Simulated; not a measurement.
# CuSe2: structure and electronic properties, part 3 of 3

This session takes CuSe2 and sets out to relax cell and atoms and compute bands, density of states and charges.

DFT r2SCAN, scalar-relativistic, plane waves, PAW.

## 4. Variant: occupations.method fermi_dirac, occupations.width 0.2

File input.yaml:

```yaml
crystal:
  lattice:
    - [5.0378733423, 0.0, 0.0]
    - [0.0, 6.1778516048, 0.0]
    - [0.0, 0.0, 3.7704114356]
  atoms:
    - { symbol: Cu, position: [0.0, 0.0, 0.0] }
    - { symbol: Cu, position: [0.5, 0.5, 0.5] }
    - { symbol: Se, position: [0.185129496, 0.3857097714, 0.0] }
    - { symbol: Se, position: [0.814870504, 0.6142902286, 0.0] }
    - { symbol: Se, position: [0.685129496, 0.1142902286, 0.5] }
    - { symbol: Se, position: [0.314870504, 0.8857097714, 0.5] }
basis:
  ecutwfc: 500
kpoints:
  mp_grid: { grid: [8, 6, 10] }
hamiltonian:
  xc: r2scan
scf:
  occupations: { method: fermi_dirac, width: 0.2 }
output:
  forces: true
  eigenvalues: true
  stress: true
```

On the command line:

```
> dft run input.yaml --threads 1 --pin off --max-ram 2560MiB --backend cpu --events-out ev --progress --plain --runs-dir out
```

Output, cut to the lines that bear on the results:

```text
Warning: RAYON_NUM_THREADS=1 ignored (pool sized by the plan → 1); use --threads N
band count auto-derived: 64 (N_el = 102.0; filled up to band 51; 62 by the electrons, moments and atoms)
[...]
Pseudopotentials: kind: paw
Pseudopotential: Cu, paw, valence charge 19, recommended cutoff 500 eV (meta_gga), Cu.paw
Pseudopotential: Se, paw, valence charge 16, recommended cutoff 500 eV (meta_gga), Se.paw
Functional definition: r2SCAN
[...]
  atom   3  Se     0.05713384    -0.02568915     0.00000000
  atom   4  Se    -0.05713384     0.02568915     0.00000000
  atom   5  Se     0.05713384     0.02568915     0.00000000
  atom   6  Se    -0.05713384    -0.02568915     0.00000000
[...]
--- Stress (GPa, compression-positive) ---
        0.243416       0.000000       0.000000
        0.000000       0.317327       0.000000
        0.000000       0.000000       0.291135
  P = ⅓ Tr σ = 0.2840 GPa (2.840 kbar)
--- Band table (eV; the first three rows and the last of 120) ---
[...]
```

Run time: 2 min. Hardware: 1 thread of Arm Neoverse V1, shared host; peak memory 1.1 GiB.

```tsv
run	ending	energy change	pressure (GPa)	gap (eV)	force (eV/Å)	cycles	time
step 3	converged	0	0.0	0.00	0.00	-	10 min
variant	converged	0.0 meV/atom (σ→0)	0.3	0.00	0.06	8	2 min
```

Changing the smearing moves the energy by 0.0 meV/atom (σ→0 values), and the largest force goes from 0.00 to 0.06 eV/Å.

## 5. Electronic structure at the relaxed geometry

File input.yaml:

```yaml
crystal:
  lattice:
    - [5.0378733423, 0.0, 0.0]
    - [0.0, 6.1778516048, 0.0]
    - [0.0, 0.0, 3.7704114356]
  atoms:
    - { symbol: Cu, position: [0.0, 0.0, 0.0] }
    - { symbol: Cu, position: [0.5, 0.5, 0.5] }
    - { symbol: Se, position: [0.185129496, 0.3857097714, 0.0] }
    - { symbol: Se, position: [0.814870504, 0.6142902286, 0.0] }
    - { symbol: Se, position: [0.685129496, 0.1142902286, 0.5] }
    - { symbol: Se, position: [0.314870504, 0.8857097714, 0.5] }
basis:
  ecutwfc: 500
kpoints:
  mp_grid: { grid: [8, 6, 10] }
  band_path:
    path:
      - [[0.0, 0.0, 0.0], [0.5, 0.0, 0.0], [0.5, 0.5, 0.0], [0.0, 0.5, 0.0], [0.0, 0.0, 0.0], [0.0, 0.0, 0.5], [0.5, 0.0, 0.5], [0.5, 0.5, 0.5], [0.0, 0.5, 0.5], [0.0, 0.0, 0.5]]
      - [[0.5, 0.0, 0.0], [0.5, 0.0, 0.5]]
      - [[0.0, 0.5, 0.0], [0.0, 0.5, 0.5]]
      - [[0.5, 0.5, 0.0], [0.5, 0.5, 0.5]]
    npoints: 14
hamiltonian:
  xc: r2scan
scf:
  occupations: { method: gaussian, width: 0.1 }
  n_extra_bands: 15
output:
  forces: true
  stress: true
  eigenvalues: true
  populations: true
  dos: { projected: true, de: 0.02, nscf_kmesh: { grid: [12, 9, 15] } }
  bader: true
  write_density: true
  write_potential: true
  elf: true
  volumetric_format: npy
```

On the command line:

```
> dft run input.yaml --threads 1 --pin off --max-ram 2560MiB --backend cpu --events-out ev --progress --plain --runs-dir out
```

Output:

```text
Warning: RAYON_NUM_THREADS=1 ignored (pool sized by the plan → 1); use --threads N
scf.n_extra_bands = 15 over 51 filled bands (N_el = 102.0): the run solves 66 bands
[... 10 set-up lines as earlier in the session ...]
Crystal: 6 atoms, lattice volume = 117.347 Å³
Basis set: ecut = 500 eV, 2989 PW (Γ), exchange–correlation on 160×192×120 points (64 copies of the dense FFT grid, shifted against one another)
Bands: 66, of which v1, the nominal top of the filled ones, is band 51 counted from 1 (50 counted from 0)
[... 2 set-up lines as earlier in the session ...]
k-points: 120 of 480
[... 10 set-up lines as earlier in the session ...]
SCF iter   1: F=—  HF=-35175.820090 eV  |F-HF|=—  |Δ(HF+E_count)|=         —  Δρ=2.20e-2  dr2=3.33e-1  dr2_τ=9.24e-3  ethr=1.77e-3  ⟨swp⟩=5.1  Hψ=27407  notcnv=0  defer=301
preconditioner: auto → LDOS  [metal: Δε(μ)=0.008 eV  Ē_g=11.982 eV  σ=0.100 eV  W_gap=0.05  n_scr=38 (ndim 8)  ℏωp=23.2 eV  f_vac=0.037  D(μ)=2.56/eV (n_scr^D=14)  β→1.0]
SCF iter   2: F=—  HF=-35175.826790 eV  |F-HF|=—  |Δ(HF+E_count)|=   6.70e-3  Δρ=8.09e-3  dr2=4.12e-2  dr2_τ=1.06e-3  ethr=3.26e-4  ⟨swp⟩=2.0  Hψ=15873  notcnv=0  defer=1130
SCF iter   3: F=—  HF=-35175.818972 eV  |F-HF|=—  |Δ(HF+E_count)|=   7.82e-3  Δρ=1.09e-2  dr2=9.34e-2  dr2_τ=4.75e-4  ethr=4.04e-5  ⟨swp⟩=2.0  Hψ=13578  notcnv=0  defer=1130
SCF iter   4: F=—  HF=-35175.805613 eV  |F-HF|=—  |Δ(HF+E_count)|=   1.34e-2  Δρ=5.52e-3  dr2=2.24e-2  dr2_τ=2.45e-4  ethr=4.04e-5  ⟨swp⟩=2.0  Hψ=9344  notcnv=0  defer=1130
SCF iter   5: F=—  HF=-35175.801059 eV  |F-HF|=—  |Δ(HF+E_count)|=   4.55e-3  Δρ=1.36e-3  dr2=1.38e-3  dr2_τ=1.41e-5  ethr=2.19e-5  ⟨swp⟩=2.0  Hψ=9119  notcnv=0  defer=1128
SCF iter   6: F=—  HF=-35175.800813 eV  |F-HF|=—  |Δ(HF+E_count)|=   2.46e-4  Δρ=1.55e-4  dr2=1.22e-5  dr2_τ=6.49e-7  ethr=1.36e-6  ⟨swp⟩=2.0  Hψ=8527  notcnv=0  defer=1128
SCF iter   7: F=—  HF=-35175.800815 eV  |F-HF|=—  |Δ(HF+E_count)|=   1.69e-6  Δρ=3.61e-5  dr2=1.57e-6  dr2_τ=2.02e-8  ethr=1.20e-8  ⟨swp⟩=2.0  Hψ=12918  notcnv=0  defer=1128
SCF iter   8: F=-35175.800815 eV  HF=-35175.800815 eV  |F-HF|=4.50e-8  |Δ(HF+E_count)|=   3.73e-7  Δρ=7.18e-6  dr2=5.12e-8  dr2_τ=1.53e-9  ethr=9.80e-11  ⟨swp⟩=11.3  Hψ=62353  notcnv=0
SCF 1 converged in 8 iterations: F = -35175.800815 eV  dr2 = 5.12e-8
NSCF: frozen V_eff on 172 k-points
NSCF: frozen V_eff on 280 k-points
SCF converged after 8 iterations
Free energy (F): -35175.800815 eV
Harris-Foulkes:  -35175.800815 eV  (|F-HF|=4.50e-8)
Internal energy: -35175.787419 eV  (E = F + TS)
E sigma→0 (E₀):  -35175.794117 eV
Entropy (-TS):   -0.013395 eV (-2.233 meV/atom)
Fermi energy:    10.560697 eV
--- Per-component energies (eV) ---
  E_band       = -2457.811905
  E_kinetic    = 1070.159234
  E_local      = -19113.983102  (includes V_loc(G=0)·N_el)
  E_nonlocal   = -1573.876460
  E_hartree    = 8983.459439
  E_xc         = -557.297625
  E_vxc        = -666.608260  (∫ρ·V_xc dr)
  E_paw        = -11069.010072  (= ΣΔE_a)
  E_vpaw       = -178.175246  (= ΣTr[D̂ρ^β])
  E_aug_tail   = -0.000545  (compensation charges beyond the density's cutoff)
  E_vtau       = 37.750290  (kinetic-family band-sum trace: ∫τ·v_τ [+ j·A + Jᵃ·Aᵃ] dr)
  E_ewald      = -12907.576991
  E_core_change = -7.661297  (= ΣΔE_core)
  E_smearing   = -0.013395  (= −TS)
  E_closure    = -0.000000  (closes the sum)
  Σ components = -35175.800815   (vs F -35175.800815, Δ=0.00e0)
--- Forces (eV/Å), atoms counted from 1 ---
  atom   1  Cu     0.00000000     0.00000000     0.00000000
  atom   2  Cu     0.00000000     0.00000000     0.00000000
  atom   3  Se    -0.00187400    -0.00278585     0.00000000
  atom   4  Se     0.00187400     0.00278585     0.00000000
  atom   5  Se    -0.00187400     0.00278585     0.00000000
  atom   6  Se     0.00187400    -0.00278585     0.00000000
  max |Σ_I F_I| component: 0.00e0 eV/Å
--- Stress (GPa, compression-positive) ---
        0.014212       0.000000       0.000000
        0.000000      -0.032455       0.000000
        0.000000       0.000000       0.021661
  P = ⅓ Tr σ = 0.0011 GPa (0.011 kbar)
--- Band table (eV; the first three rows and the last of 120) ---
  k-point 0: bands = ["-105.7830", "-105.7830", "-61.6486", "-61.6486", "-61.6376", "-61.6376", "-61.5752", "-61.5752", "-38.7889", "-38.7883", "-38.7050", "-38.7042", "-38.6909", "-38.6901", "-38.6873", "-38.6863", "-38.6741", "-38.6739", "-38.6564", "-38.6561", "-38.5311", "-38.5305", "-38.5305", "-38.5299", "-38.5284", "-38.5275", "-38.5266", "-38.5263", "-5.7812", "-4.5143", "-2.0854", "-1.7395", "3.9697", "5.0099", "5.2907", "5.7951", "6.5479", "6.9073", "6.9529", "6.9903", "7.1983", "7.7235", "7.7645", "7.8360", "7.8407", "7.8772", "7.9759", "8.7188", "8.9077", "11.3460", "11.3915", "11.6409", "12.4889", "13.4889", "14.6065", "14.8715", "15.9015", "17.2299", "17.3600", "18.4712", "18.7370", "19.7745", "20.0543", "20.5788", "20.6507", "21.7171"]
  k-point 1: bands = ["-105.7830", "-105.7830", "-61.6486", "-61.6486", "-61.6376", "-61.6376", "-61.5752", "-61.5752", "-38.7888", "-38.7883", "-38.7050", "-38.7042", "-38.6909", "-38.6901", "-38.6873", "-38.6863", "-38.6741", "-38.6739", "-38.6564", "-38.6561", "-38.5311", "-38.5305", "-38.5304", "-38.5299", "-38.5284", "-38.5276", "-38.5265", "-38.5262", "-5.7272", "-4.5089", "-2.0523", "-1.7209", "4.0521", "5.0060", "5.2660", "5.7468", "6.5487", "6.5592", "6.9329", "7.1258", "7.1530", "7.6438", "7.7760", "7.7893", "7.8256", "7.8713", "8.0695", "8.5883", "8.9809", "11.0525", "11.2203", "11.3000", "12.5157", "13.4456", "14.8968", "15.0622", "16.0656", "17.2456", "17.7828", "18.5018", "18.8850", "19.0075", "20.2721", "20.5865", "20.9221", "21.8289"]
  k-point 2: bands = ["-105.7830", "-105.7830", "-61.6487", "-61.6487", "-61.6376", "-61.6376", "-61.5752", "-61.5752", "-38.7887", "-38.7883", "-38.7049", "-38.7042", "-38.6908", "-38.6902", "-38.6873", "-38.6865", "-38.6741", "-38.6739", "-38.6564", "-38.6562", "-38.5311", "-38.5306", "-38.5302", "-38.5298", "-38.5284", "-38.5277", "-38.5264", "-38.5261", "-5.5727", "-4.5048", "-1.9613", "-1.6737", "4.2878", "4.9545", "5.0547", "5.6602", "6.1560", "6.5860", "6.8957", "6.9765", "7.1151", "7.4725", "7.7953", "7.8019", "7.8540", "7.8765", "8.1429", "8.3998", "9.1324", "10.3378", "10.5394", "10.9967", "12.4130", "13.2872", "14.5969", "16.0895", "16.4796", "17.3950", "17.8013", "18.9192", "18.9207", "19.6238", "20.1329", "20.5528", "21.2174", "21.3504"]
  k-point 119: bands = ["-105.7830", "-105.7830", "-61.6489", "-61.6489", "-61.6376", "-61.6376", "-61.5751", "-61.5751", "-38.7885", "-38.7885", "-38.7050", "-38.7050", "-38.6904", "-38.6904", "-38.6869", "-38.6869", "-38.6734", "-38.6734", "-38.6564", "-38.6564", "-38.5312", "-38.5312", "-38.5292", "-38.5292", "-38.5279", "-38.5279", "-38.5264", "-38.5264", "-4.5854", "-4.5854", "-2.0713", "-2.0713", "4.4188", "4.4188", "4.4366", "4.4366", "6.6575", "6.6575", "6.8210", "6.8210", "7.5036", "7.5036", "7.7809", "7.7809", "7.9674", "7.9674", "8.0577", "8.0577", "9.9893", "9.9893", "10.4858", "10.4858", "11.9330", "11.9330", "15.5671", "15.5671", "16.4107", "16.4107", "17.9527", "17.9527", "18.7471", "18.7471", "21.7246", "21.7246", "22.5225", "22.5225"]
--- Löwdin populations: 6 sites ---
  site symbol       q [e]
     0     Cu     18.3007
     1     Cu     18.3007
     2     Se     16.2501
     3     Se     16.2501
     4     Se     16.2501
     5     Se     16.2501
  spilling = 0.003902 (of n_electrons = 102.000000)
--- Bader charges: 6 sites ---
  site symbol  charge [e]  shift [e]
     0     Cu      0.5339     0.0042
     1     Cu      0.5339     0.0042
     2     Se     -0.2669     0.0021
     3     Se     -0.2670     0.0021
     4     Se     -0.2669     0.0021
     5     Se     -0.2669     0.0021
  estimated error of the sums over rays = 3.7e-4 e
```

Run time: 6.6 min. Hardware: 1 thread of Arm Neoverse V1, shared host; peak memory 1.8 GiB.

Per atom:

```tsv
atom	Löwdin electrons	Bader charge (e)	Bader volume (Å³)
Cu1	18.30	+0.53	12.1
Cu2	18.30	+0.53	12.1
Se3	16.25	-0.27	23.3
Se4	16.25	-0.27	23.3
Se5	16.25	-0.27	23.3
Se6	16.25	-0.27	23.3
```

The Löwdin counts miss 0.40 of the 102 electrons, which the atomic orbitals do not span, so they are no charges.

bands.tsv at the labelled points (eV, zero at the Fermi level; the bands nearest the Fermi level):

```tsv
point	band 49	band 50	band 51	band 52	band 53	band 54	band 55	band 56
Γ	-1.65	0.79	0.83	1.08	1.93	2.93	4.05	4.31
X	-0.31	-0.31	0.01	0.01	1.56	1.56	4.25	4.25
S	-1.12	-1.12	-0.73	-0.73	2.47	2.47	4.52	4.52
Y	-1.10	-1.10	0.96	0.96	1.43	1.43	5.09	5.09
Γ	-1.65	0.79	0.83	1.08	1.93	2.93	4.05	4.31
Z	-1.33	-1.33	-0.88	-0.88	1.67	1.67	3.78	3.78
U	-1.57	-1.57	0.89	0.89	2.25	2.25	5.98	5.98
R	-0.57	-0.57	-0.07	-0.07	1.37	1.37	5.01	5.01
T	-2.14	-2.14	-0.63	-0.63	2.22	2.22	4.07	4.07
Z	-1.33	-1.33	-0.88	-0.88	1.67	1.67	3.78	3.78
X	-0.31	-0.31	0.01	0.01	1.56	1.56	4.25	4.25
U	-1.57	-1.57	0.89	0.89	2.25	2.25	5.98	5.98
Y	-1.10	-1.10	0.96	0.96	1.43	1.43	5.09	5.09
T	-2.14	-2.14	-0.63	-0.63	2.22	2.22	4.07	4.07
S	-1.12	-1.12	-0.73	-0.73	2.47	2.47	4.52	4.52
R	-0.57	-0.57	-0.07	-0.07	1.37	1.37	5.01	5.01
```

States per cell in windows of 1 eV, from dos.tsv and pdos.tsv (zero at the Fermi level):

```
from  to  total  Cu 4s  Cu 3d  Se 4p
  -6  -5   3.20   0.22   0.35   2.48
  -5  -4   4.92   0.10   1.49   3.18
  -4  -3   7.07   0.12   3.64   3.16
  -3  -2  13.02   0.07  10.81   1.97
  -2  -1   3.60   0.04   1.70   1.65
  -1   0   3.34   0.03   1.10   2.07
   0   1   1.96   0.01   0.47   1.42
   1   2   1.46   0.05   0.04   1.16
   2   3   2.54   0.04   0.07   2.14
   3   4   0.31   0.15   0.00   0.07
   4   5   2.34   1.00   0.01   0.52
   5   6   2.14   0.63   0.00   0.37
```

Below -6 eV lie 67 or so more states.

Density in a lattice plane of the grid's cell (edges 5.04 and 6.18 Å, at 0.000 of the third edge), which holds Cu and Se.

Ten even steps from ' ' (0.03 e/Å³) to '@' (70.38 e/Å³):
```
==::                                  ::
                                        
                                        
                                        
                                        
                                        
                              ..----..  
                              ::++==..  
                                ....    
                                        
      ....                              
    ..==++::                            
    ..----..                            
                                        
                                        
                                        
                                        
                                        
==::                                  ::
@@++..                              ..++
```
Columns run along the first of these edges and rows up along the second, over one cell in 20 and 20 even steps from the bottom left corner. Atoms in the plane (fractional): Cu at (0.00, 0.00), Se at (0.19, 0.39), Se at (0.81, 0.61).

ELF in the same plane.

Ten even steps from ' ' (0.02) to '@' (0.93):
```
##++--........                ......::++
::::..........                ........::
..........                  ::----::....
::....                  ..::++**####**==
**==..                  --++##%%%%@@%%%%
##++::                ::++**####**##%%%%
##++--....          ..--**####==::--++##
**++========--::..  ..==##%%##==....==**
##******######++--..  --**%%%%**====++##
######**##%%%%##++::  ::++##%%%%##**####
####++====**%%%%**--  ..--++######******
****==....==##%%##==..  ..::--========++
####++--::==####**--..          ....--++
##%%%%##**####**++::                ::++
**%%%%@@%%%%##++--                  ..==
::==**####**++::..                  ....
......::----::                  ........
::::........                ..........::
##++::......                ........--++
@@%%==::....                  ....::==%%
```
Columns run along the first of these edges and rows up along the second, over one cell in 20 and 20 even steps from the bottom left corner. Atoms in the plane (fractional): Cu at (0.00, 0.00), Se at (0.19, 0.39), Se at (0.81, 0.61).

Both are smooth fields of the valence electrons: close to the nuclei they are not physical.

The highest ELF values outside the cores: 0.85 on the Se–Cu line, 0.9 Å from Se; 0.85 in the shell around Se, 0.8 Å from Se; 0.71 on the Se–Se line, 1.2 Å from Se.

## 6. Results

What follows sums up all 3 parts. Changes of volume or cell count from the first structure of part 1.

```
                                                                               quantity                                                                      value
                                                                           relaxed cell  a = 5.038 Å, b = 6.178 Å, c = 3.770 Å, α = 90.00°, β = 90.00°, γ = 90.00°
                                                                   space group (0.01 Å)                                                              Pnnm (No. 58)
                                                                                 volume                                                              19.56 Å³/atom
                formation energy (elements from runs with the same settings, not shown)                                                              -0.14 eV/atom
                                                                                    gap                                                               none (metal)
                                                              states at the Fermi level                                                       2.96 per eV per cell
                                                                          Bader charges                                                       Cu +0.53, Se -0.27 e
step 4, run with occupations.method fermi_dirac, occupations.width 0.2 (against step 3)                0.0 meV/atom; the largest force goes from 0.00 to 0.06 eV/Å
```

Relaxation raised the volume by 0.6 %. Bands cross the Fermi level: a metal at this level of theory. Of the projected weight within 0.25 eV of the Fermi level, the largest part is Se 4p (71 %). Charge transfer between the atoms is moderate (Bader charges up to 0.5 e).
